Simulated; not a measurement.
# C₆H₅Br: a ladder of functionals and wavefunction methods

How much do the methods differ for C₆H₅Br? The plan is to run it at one geometry with functionals of several rungs and with coupled cluster. The yardstick is the atomisation energy at the CCSD(T) limit.

Method: functionals in def2-TZVPP, the program's frozen cores in correlated methods; program: unnamed code, Gaussian basis.

Plan: LDA (SPW92), PBE-D4, revPBE-D4, BLYP-D4, r2SCAN-D4, B97M-V, PBE0-D4, B3LYP-D4, r2SCANh-D4, r2SCAN0-D4, HSE06-D4, BHLYP-D4, CAM-B3LYP-D4, LC-ωPBE, ωB97X-V, ωB97M-V, B2PLYP, PBE-QIDH; CCSD(T)/def2-SVP; CCSD(T)/def2-TZVPP; MP2/def2-QZVPP; extrapolation to the limit; RPA on PBE.

## Step 1: Structure used throughout

An earlier PBE0-D4 in a triple-zeta def2 set relaxation fixed the geometry.

SMILES `Brc1ccccc1`, 12 atoms, charge 0, spin multiplicity 1.

Atoms are counted from 1 here; the program's logs count them from 0.

Bond lengths: Br1–C2 1.889 Å, C2–C3 1.385 Å, C2–C7 1.385 Å, C3–C4 1.387 Å, C3–H8 1.082 Å, C4–C5 1.387 Å, C4–H9 1.084 Å, C5–C6 1.387 Å, C5–H10 1.083 Å, C6–C7 1.387 Å, C6–H11 1.084 Å, C7–H12 1.082 Å. Angles: Br1–C2–C3 119.3°, Br1–C2–C7 119.3°, C3–C2–C7 121.4°, C2–C3–C4 119.0°, C2–C3–H8 120.2°, C4–C3–H8 120.8°, C3–C4–C5 120.5°, C3–C4–H9 119.4°, C5–C4–H9 120.2°, C4–C5–C6 119.8°, C4–C5–H10 120.1°, C6–C5–H10 120.1°, C5–C6–C7 120.5°, C5–C6–H11 120.2°, C7–C6–H11 119.4°, C2–C7–C6 119.0°, C2–C7–H12 120.2°, C6–C7–H12 120.8°.

Geometry (Å):

```
Br   -0.0699   -3.1826   -0.3119
C    -0.0247   -1.3033   -0.1258
C    -0.8567   -0.6930    0.7984
C    -0.8179    0.6871    0.9292
C     0.0412    1.4434    0.1462
C     0.8671    0.8154   -0.7739
C     0.8397   -0.5639   -0.9163
H    -1.5248   -1.2894    1.4062
H    -1.4664    1.1709    1.6505
H     0.0671    2.5213    0.2530
H     1.5412    1.3997   -1.3894
H     1.4815   -1.0607   -1.6324
```

## Step 2: LDA

This LDA is Slater exchange with PW92 correlation.

in.yaml reads:

```yaml
crystal:
  periodic: [false, false, false]
  atoms:
    - {symbol: Br, position_ang: [-0.069860, -3.182605, -0.311922]}
    - {symbol: C, position_ang: [-0.024726, -1.303251, -0.125778]}
    - {symbol: C, position_ang: [-0.856738, -0.692992, 0.798370]}
    - {symbol: C, position_ang: [-0.817905, 0.687144, 0.929214]}
    - {symbol: C, position_ang: [0.041202, 1.443413, 0.146241]}
    - {symbol: C, position_ang: [0.867056, 0.815365, -0.773855]}
    - {symbol: C, position_ang: [0.839664, -0.563898, -0.916284]}
    - {symbol: H, position_ang: [-1.524801, -1.289437, 1.406240]}
    - {symbol: H, position_ang: [-1.466413, 1.170876, 1.650510]}
    - {symbol: H, position_ang: [0.067071, 2.521298, 0.252988]}
    - {symbol: H, position_ang: [1.541177, 1.399747, -1.389393]}
    - {symbol: H, position_ang: [1.481474, -1.060660, -1.632430]}
basis:
  gaussian: {orbitals: def2-TZVPP}
hamiltonian: {xc: lda}
output: {orbitals: {seedname: orbitals}}
```

The run is started by

```sh
$ dft run in.yaml --threads 2 --pin off --events-out ev --progress --plain --max-ram 22528MiB --backend cuda --devices 0, --max-vram 18GiB
```

After this run come: PBE-D4 (GGA); revPBE-D4 (GGA); BLYP-D4 (GGA); r2SCAN-D4 (meta-GGA); B97M-V (meta-GGA); PBE0-D4 (hybrid); B3LYP-D4 (hybrid); r2SCANh-D4 (hybrid); r2SCAN0-D4 (hybrid); HSE06-D4 (hybrid); BHLYP-D4 (hybrid); CAM-B3LYP-D4 (range-separated); LC-ωPBE (range-separated); ωB97X-V (range-separated); ωB97M-V (range-separated); B2PLYP (double hybrid); PBE-QIDH (double hybrid); CCSD(T) in def2-SVP; CCSD(T) in def2-TZVPP; MP2 in def2-QZVPP; RPA on PBE orbitals.

Q: Predict the results of all the runs planned. Wanted: atomisation energy, CCSD(T)/CBS; farthest beyond LDA; mean size of error, GGA; mean size of error, meta-GGA; mean size of error, hybrid; mean size of error, range-separated; mean size of error, double hybrid; gap, smallest and largest; T1 diagnostic.

**Answer**, as computed:

```
                               quantity                                                                                               value
        atomisation energy, CCSD(T)/CBS                                                                                       5576.2 kJ/mol
 functionals within 55.8 kJ/mol (1.0 %)  BLYP-D4, B97M-V, B3LYP-D4, r2SCANh-D4, r2SCAN0-D4, CAM-B3LYP-D4, LC-ωPBE, ωB97X-V, ωB97M-V, B2PLYP
                    farthest beyond LDA                                                                              PBE-D4 (+242.5 kJ/mol)
                mean size of error, GGA                                                                                        122.2 kJ/mol
           mean size of error, meta-GGA                                                                                         55.4 kJ/mol
             mean size of error, hybrid                                                                                         81.8 kJ/mol
    mean size of error, range-separated                                                                                         19.3 kJ/mol
      mean size of error, double hybrid                                                                                         41.6 kJ/mol
              gap, smallest and largest                                                           4.50 eV (LDA (SPW92)), 11.09 eV (LC-ωPBE)
                          T1 diagnostic                                                                                              0.0093
triples share of the correlation energy                                                                                               4.8 %
```

In words: The LDA atomisation energy is off by 918.2 kJ/mol (16 %): it overbinds. PBE-D4 is off by +242.5 kJ/mol. Double hybrids carry the basis error of their MP2 part in triple zeta, and no dispersion term here, so their miss is partly the set-up's. The rungs range-separated, double hybrid, meta-GGA miss on average by less than the doubt on the reference (55.8 kJ/mol), so they tie. The reference freezes the cores and leaves out relativity and excitations past (T), and its outer-core shells are covered unevenly, so misses under about 55.8 kJ/mol can't be ranked. All levels share the lack of spin-orbit coupling, which lowers the free heavy atoms and so the true binding. Hartree-Fock recovers 74 % of the binding; the rest is correlation. CCSD(T) in def2-SVP is off by -204.4 kJ/mol, more than most functionals: a good method in a small basis is no reference. The gap grows from 4.5 to 11.1 eV across the functionals, mostly with the share of exact exchange. Against the measured enthalpy of formation, CCSD(T)/CBS is off by +3.3 kJ/mol and PBE-D4 by -239.2 kJ/mol. Left out at every level are anharmonicity, which would lower the calculated values a little, and the spin-orbit lowering of the Br, C atoms, which would raise them by several kJ/mol an atom or more for Cl, Br and I; core-valence correlation, missing in the reference, would lower it. The restricted reference is unstable towards a spin-broken one. Correlated methods include outer-core shells of Br, which these sets cover unevenly.

**Sources of the measured values.**

Active Thermochemical Tables 1.112 reports, for the gas of C6H5Br at 298.15 K: enthalpy of formation 104.9 ± 1.3 kJ/mol.

Time and hardware: 23 of the runs behind this (inputs of 12 atoms) needed 1.8 s to 2.3 min of wall time each (median 2.4 s), on one NVIDIA H100 GPU, with 2 threads of AMD EPYC 7R13. Among them: BHLYP-D4/def2-TZVPP single point, 1.8 s; LC-wPBE/def2-TZVPP single point, 2 s; B3LYP-D4/def2-TZVPP single point, 2.2 s; r2SCAN-D4/def2-TZVPP single point, 2.4 s; MP2/def2-QZVPP single point, 5.5 s; PBE0-D4/def2-TZVP vibrational analysis, 2.3 min. This isn't a like-for-like benchmark. The hosts and some GPUs were shared with other jobs. The program was a development build.
